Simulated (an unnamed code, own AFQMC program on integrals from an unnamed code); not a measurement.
# The chlorine atom (doublet): AFQMC on the coupled-cluster ladder, def2-SVP, part 2 of 2

unnamed code, Gaussian basis, and an in-house AFQMC program on its integrals; all values are calculated; def2-SVP, frozen cores.

### 11 Full CI (quartet)

File in.yaml:

```yaml
crystal:
  periodic: [false, false, false]
  atoms:
    - {symbol: Cl, position_ang: [0.000000, 0.000000, 0.000000]}
basis:
  gaussian: {orbitals: def2-SVP}
magnetization: {spin_polarized: false, initial_magnetization: 3}
correlation: {method: fci, electrons: outside_noble_gas}
```

Launch:

```sh
$ dft run in.yaml --threads 1 --pin off --events-out ev --progress --plain --max-ram 24576MiB --backend cuda --devices 0, --max-vram 18GiB
```

Standard output (excerpt; [...] marks lines left out):

```text
Functional definition: HF
  name "HF"
  cite "Fock, Z. Phys. 61, 126 (1930) doi:10.1007/BF01340294"
  parent pbe
[...]
131 factors; integrals over basis functions are off by at most 2.6e-8 eV
[...]
mean field -12480.66585671 eV, -458.6560105351 hartree, gradient 6.2e-6 eV, S^2 3.750000; 3 other end points of the search recorded, 0 dependent functions left out
[...]
5 core orbitals not correlated: weight in the atoms' cores, before any rotation towards them, 1.000 or more for the frozen orbitals, at most 0.000 for the correlated occupied ones
reference -12480.66585671 eV, -458.6560105351 hartree; 5, 2 occupied and 8, 11 virtual orbitals, 131 factors
state -12484.37143828 eV, -458.7921881459 hartree
Total energy: -12484.37143828 eV, -458.7921881459 hartree
```

Run time: 2 min. Hardware: 1 × NVIDIA H100 80GB HBM3 with 1 thread of AMD EPYC 7R13 (Zen 3), shared host; peak host memory 0.76 GiB.

From the report: 12,555 determinants, symmetry B3g.

### 12 CCSDT(Q) on UHF

File in.yaml:

```yaml
crystal:
  periodic: [false, false, false]
  atoms:
    - {symbol: Cl, position_ang: [0.000000, 0.000000, 0.000000]}
basis:
  gaussian: {orbitals: def2-SVP}
magnetization: {spin_polarized: true, initial_magnetization: 1}
correlation: {method: ccsdt_q, electrons: outside_noble_gas}
```

The command is unchanged.

Standard output (excerpt; [...] marks lines left out):

```text
Functional definition: HF
  name "HF"
  cite "Fock, Z. Phys. 61, 126 (1930) doi:10.1007/BF01340294"
  parent pbe
[...]
131 factors; integrals over basis functions are off by at most 2.6e-8 eV
[...]
mean field -12498.71497284 eV, -459.3193033186 hartree, gradient 6.6e-6 eV, S^2 0.755409; 4 other end points of the search recorded, 0 dependent functions left out
5 core orbitals not correlated: weight in the atoms' cores, before any rotation towards them, 1.000 or more for the frozen orbitals, at most 0.000 for the correlated occupied ones
reference -12498.71497284 eV, -459.3193033186 hartree; 4, 3 occupied and 9, 10 virtual orbitals, 131 factors
second order -2.96433347 eV of doubles, -0.00000000 eV of singles
cycle   1  -3.32908395 eV  change   -3.6e-1 eV  update   3.3e-2
[...]
cycle   9  -3.45235074 eV  change   -4.3e-7 eV  update   1.6e-7
perturbative correction -0.00319078 eV, -0.0001172590 hartree
Total energy: -12502.17051436 eV, -459.4462921271 hartree
```

Run time: 56 s. Hardware: 1 × NVIDIA H100 80GB HBM3 with 1 thread of AMD EPYC 7R13 (Zen 3), shared host; peak host memory 0.79 GiB.

From the report: ⟨S²⟩ of the determinant 0.755 (pure doublet: 0.75); correlation -3.4555 eV; T1 0.005; largest double amplitude 0.05.

### 13 CCSDTQ on UHF

Changes to in.yaml since step 12:

```diff
@@ -7,2 +7,2 @@
 magnetization: {spin_polarized: true, initial_magnetization: 1}
-correlation: {method: ccsdt_q, electrons: outside_noble_gas}
+correlation: {method: ccsdtq, electrons: outside_noble_gas}
```

The command is unchanged.

Standard output (excerpt; [...] marks lines left out):

```text
Functional definition: HF
  name "HF"
  cite "Fock, Z. Phys. 61, 126 (1930) doi:10.1007/BF01340294"
  parent pbe
[...]
131 factors; integrals over basis functions are off by at most 2.6e-8 eV
[...]
mean field -12498.71497284 eV, -459.3193033186 hartree, gradient 6.6e-6 eV, S^2 0.755409; 4 other end points of the search recorded, 0 dependent functions left out
5 core orbitals not correlated: weight in the atoms' cores, before any rotation towards them, 1.000 or more for the frozen orbitals, at most 0.000 for the correlated occupied ones
reference -12498.71497284 eV, -459.3193033186 hartree; 4, 3 occupied and 9, 10 virtual orbitals, 131 factors
second order -2.96433347 eV of doubles, -0.00000000 eV of singles
cycle   1  -3.32908395 eV  change   -3.6e-1 eV  update   3.3e-2
[...]
cycle   9  -3.45591735 eV  change   -6.0e-7 eV  update   2.5e-7
Total energy: -12502.17089019 eV, -459.4463059387 hartree
```

Wall time 33 s (1 × NVIDIA H100 80GB HBM3 with 1 thread of AMD EPYC 7R13 (Zen 3), shared host); peak host memory 0.81 GiB.

From the report: ⟨S²⟩ of the determinant 0.755 (pure doublet: 0.75); correlation -3.4559 eV; T1 0.005; largest double amplitude 0.05.

### 14 Phaseless AFQMC, CISD trial on UHF

It reads the integrals that the CCSD(T) run on this determinant wrote.

Launch:

```sh
$ afqmc ham --method phaseless --trial cisd --walkers 4000 --populations 20 --least-time 60 --time-step 0.005 --steps-per-block 50 --equilibration-blocks 28 --max-blocks 4000 --target-error 0.0001 --factor-cut 1e-05 --start spin_pure --seed 3412 --release-times 0.24,0.5,1,1.5 --release-step 0.02 --release-every 3 --taylor-order 6
```

Standard output:

```text
orbitals 13  electrons 4 3  factors 74 of 98
reference energy -459.31930333 Eh
CCSD correlation -0.12566438 Eh in 7 cycles, weight of the determinant in the CISD state 0.9535
energy of the start -459.444891 Eh
 block  time / (1/Eh)  mean weight  energy / Eh
     1     0.250  1.0001  -459.444332
     2     0.500  0.9998  -459.444955
     3     0.750  0.9998  -459.445332
     4     1.000  1.0001  -459.445711
     5     1.250  0.9999  -459.445909
     6     1.500  1.0001  -459.446114
     7     1.750  0.9999  -459.446077
     8     2.000  0.9998  -459.446129
     9     2.250  0.9998  -459.446225
    10     2.500  0.9999  -459.446227
    11     2.750  1.0001  -459.446199
    12     3.000  1.0000  -459.446225
    13     3.250  0.9999  -459.446334
    14     3.500  1.0000  -459.446529
    15     3.750  1.0000  -459.446386
    16     4.000  1.0001  -459.446216
    17     4.250  1.0002  -459.446269
    18     4.500  0.9998  -459.446348
    19     4.750  1.0001  -459.446311
    20     5.000  0.9998  -459.446087
    21     5.250  1.0000  -459.446253
    22     5.500  0.9999  -459.446234
    23     5.750  1.0000  -459.446308
    24     6.000  1.0000  -459.446082
    25     6.250  0.9999  -459.446229
    26     6.500  1.0002  -459.446285
    27     6.750  0.9998  -459.446529
    28     7.000  1.0001  -459.446494
    29     7.250  0.9998  -459.446234
    30     7.500  0.9999  -459.446277
    31     7.750  1.0001  -459.446236
    32     8.000  1.0003  -459.446132
    33     8.250  0.9998  -459.446066
    34     8.500  0.9998  -459.446064
    35     8.750  1.0001  -459.446095
    36     9.000  1.0000  -459.446355
    37     9.250  1.0001  -459.446301
    38     9.500  0.9999  -459.446157
    39     9.750  1.0002  -459.446332
    40    10.000  1.0000  -459.446228
    41    10.250  1.0001  -459.446096
    42    10.500  0.9999  -459.446161
    43    10.750  1.0000  -459.446094
    44    11.000  0.9996  -459.446194
    45    11.250  1.0001  -459.446458
    46    11.500  1.0001  -459.446194
    47    11.750  0.9998  -459.446123
    48    12.000  0.9997  -459.446185
    49    12.250  1.0003  -459.446096
    50    12.500  1.0001  -459.446175
    51    12.750  1.0003  -459.446293
    52    13.000  1.0000  -459.446166
    53    13.250  0.9999  -459.446166
    54    13.500  1.0000  -459.446079
    55    13.750  0.9998  -459.446265
    56    14.000  0.9999  -459.446389
    57    14.250  1.0000  -459.446258
    58    14.500  1.0001  -459.446188
    59    14.750  1.0003  -459.446224
    60    15.000  0.9999  -459.446439
    61    15.250  1.0000  -459.446241
    62    15.500  1.0001  -459.446162
    63    15.750  1.0000  -459.446043
    64    16.000  1.0002  -459.446025
    65    16.250  0.9997  -459.446252
    66    16.500  1.0000  -459.446187
    67    16.750  1.0000  -459.446102
    68    17.000  1.0002  -459.446156
    69    17.250  1.0000  -459.446255
    70    17.500  0.9997  -459.446116
    71    17.750  0.9996  -459.446377
    72    18.000  1.0000  -459.446394
    73    18.250  0.9998  -459.446281
    74    18.500  0.9999  -459.446467
    75    18.750  1.0000  -459.445969
    76    19.000  1.0000  -459.446087
    77    19.250  0.9997  -459.446125
    78    19.500  0.9995  -459.446200
error from the spread of 20 populations
released: time / (1/Eh)  energy / Eh  error  mean overlap
  0.24  -459.446308  0.000082  0.9999
  0.50  -459.446258  0.000034  1.0005
  1.00  -459.446344  0.000035  1.0001
  1.50  -459.446348  0.000059  1.0002
energy -459.446203 +/- 0.000028 Eh
```

Hardware: 1 × NVIDIA H100 80GB HBM3 with 1 thread of AMD EPYC 7R13 (Zen 3), shared host.

Energy -12502.1681 ± 0.0007 eV. Caveats: constraint bias not in the error.

### 15 Phaseless AFQMC, single-determinant trial on UHF

It reads the integrals that the CCSD(T) run on this determinant wrote.

Launch:

```sh
$ afqmc ham --method phaseless --trial hf --walkers 4000 --populations 20 --least-time 40 --time-step 0.005 --steps-per-block 20 --equilibration-blocks 112 --max-blocks 4000 --target-error 0.00048 --factor-cut 1e-05 --start spin_pure --seed 9646 --taylor-order 6
```

Standard output:

```text
orbitals 13  electrons 4 3  factors 74 of 98
reference energy -459.31930333 Eh
CCSD correlation -0.12566438 Eh in 7 cycles, weight of the determinant in the CISD state 0.9535
energy of the start -459.319381 Eh
 block  time / (1/Eh)  mean weight  energy / Eh
     1     0.100  1.0006  -459.349049
     2     0.200  1.0009  -459.371130
     3     0.300  1.0009  -459.388718
     4     0.400  1.0011  -459.401696
     5     0.500  1.0005  -459.411750
     6     0.600  1.0008  -459.418518
     7     0.700  1.0006  -459.424044
     8     0.800  1.0006  -459.430050
     9     0.900  1.0003  -459.433467
    10     1.000  1.0004  -459.435009
    11     1.100  0.9999  -459.436461
    16     1.600  1.0002  -459.443456
    21     2.100  0.9999  -459.449069
    26     2.600  1.0000  -459.446789
    31     3.100  0.9999  -459.445289
    36     3.600  0.9999  -459.447149
    41     4.100  1.0001  -459.446646
    46     4.600  1.0004  -459.445918
    51     5.100  0.9998  -459.447732
    56     5.600  0.9999  -459.448666
    61     6.100  0.9999  -459.445994
    66     6.600  1.0001  -459.444993
    71     7.100  1.0000  -459.443888
    76     7.600  1.0002  -459.442956
    81     8.100  1.0000  -459.444552
    86     8.600  0.9998  -459.444375
    91     9.100  1.0005  -459.445361
    96     9.600  1.0000  -459.442680
   101    10.100  1.0002  -459.447928
   106    10.600  1.0000  -459.447325
   111    11.100  1.0001  -459.450123
   116    11.600  1.0001  -459.446867
   121    12.100  0.9998  -459.444911
   126    12.600  0.9998  -459.444067
   131    13.100  1.0001  -459.443608
   136    13.600  1.0004  -459.442114
   141    14.100  0.9997  -459.443107
   146    14.600  1.0001  -459.444128
   151    15.100  1.0000  -459.444684
   156    15.600  1.0004  -459.448147
   161    16.100  1.0000  -459.446240
   166    16.600  1.0003  -459.446010
   171    17.100  1.0002  -459.443209
   176    17.600  1.0004  -459.444888
   181    18.100  0.9997  -459.445741
   186    18.600  0.9999  -459.440298
   191    19.100  1.0001  -459.443719
   196    19.600  1.0000  -459.445744
   201    20.100  1.0002  -459.444583
   206    20.600  0.9999  -459.444614
   211    21.100  0.9999  -459.443955
   216    21.600  1.0000  -459.443135
   221    22.100  1.0002  -459.445387
   226    22.600  0.9996  -459.443289
   231    23.100  1.0001  -459.443379
error from the spread of 20 populations
energy -459.444497 +/- 0.000448 Eh
```

Energy -12502.1217 ± 0.0122 eV. Caveats: constraint bias not in the error.

### 16 Free-projection AFQMC, CISD trial on UHF

It reads the integrals that the CCSD(T) run on this determinant wrote.

Launch:

```sh
$ afqmc ham --method free --trial cisd --walkers 4000 --time-step 0.03 --max-blocks 4000 --target-error 0.00019 --factor-cut 1e-05 --seed 1209 --times 0,0.3,0.6,1.2,1.8,2.4,3.6,4.8,6 --taylor-order 8
```

Standard output:

```text
orbitals 13  electrons 4 3  factors 74 of 98
reference energy -459.31930333 Eh
CCSD correlation -0.12566438 Eh in 7 cycles, weight of the determinant in the CISD state 0.9535
repeat  energy at the last time / Eh  error
    10  -459.446321  0.000025
    20  -459.446297  0.000017
    30  -459.446305  0.000017
time / (1/Eh)  energy / Eh  error  mean overlap
  0.00  -459.444972  0.000007  1.0489
  0.30  -459.445911  0.000010  1.0483
  0.60  -459.446180  0.000011  1.0479
  1.20  -459.446303  0.000012  1.0487
  1.80  -459.446325  0.000013  1.0477
  2.40  -459.446329  0.000015  1.0462
  3.60  -459.446320  0.000016  1.0482
  4.80  -459.446298  0.000024  1.0506
  6.00  -459.446302  0.000016  1.0563
energy -459.446302 +/- 0.000016 Eh
```

Energy -12502.1708 ± 0.0004 eV. Caveats: remainder of the start not in the error.

### 17 AFQMC on the ladder

The full CI on restricted orbitals is not used as the yardstick for these unrestricted rows.

On the UHF determinant, counted from CCSDTQ (a yardstick, not exact):

```tsv
level	energy (eV)	from CCSDTQ (kcal/mol)	statistical error (kcal/mol)
HF	-12498.7150	+79.70	
MP2	-12501.6793	+11.34	
CCSD	-12502.1345	+0.84	
CCSD(T)	-12502.1624	+0.20	
CCSDT(Q)	-12502.1705	+0.01	
CCSDTQ	-12502.1709	0.00	
Phaseless AFQMC, CISD trial, step 0.005, 4000 walkers	-12502.1681	+0.06	0.02
Phaseless AFQMC, single-determinant trial, step 0.005, 4000 walkers	-12502.1217	+1.13	0.28
Free-projection AFQMC, CISD trial, step 0.03, 4000 walkers	-12502.1708	0.00	0.01
```

The functionals' totals stand on their own zeros and serve differences with other points: PBE -12511.714 eV; r2SCAN -12516.149 eV; PBE0 -12512.844 eV; B3LYP -12517.401 eV; wB97M-V -12516.358 eV; B2PLYP -12513.069 eV.

### 18 Outcome

This closing draws on all 2 parts.

```
                                                    quantity                  value
                                  CCSD(T) on UHF from CCSDTQ         +0.20 kcal/mol
              Phaseless AFQMC, CISD trial on UHF from CCSDTQ  +0.06 ± 0.02 kcal/mol
Phaseless AFQMC, single-determinant trial on UHF from CCSDTQ  +1.13 ± 0.28 kcal/mol
        Free-projection AFQMC, CISD trial on UHF from CCSDTQ   0.00 ± 0.01 kcal/mol
```

In words: On UHF the phaseless walk with the CISD trial lies +0.06 kcal/mol from CCSDTQ, 4 times its error bar. A single-determinant trial moves the result by +1.07 kcal/mol. Free projection has no constraint; at the last time it gives 0.00 ± 0.01 kcal/mol, and from a start that isn't spin pure other spins can mix in. Error bars are statistical and leave out the constraint, the time step and what remains of the start.
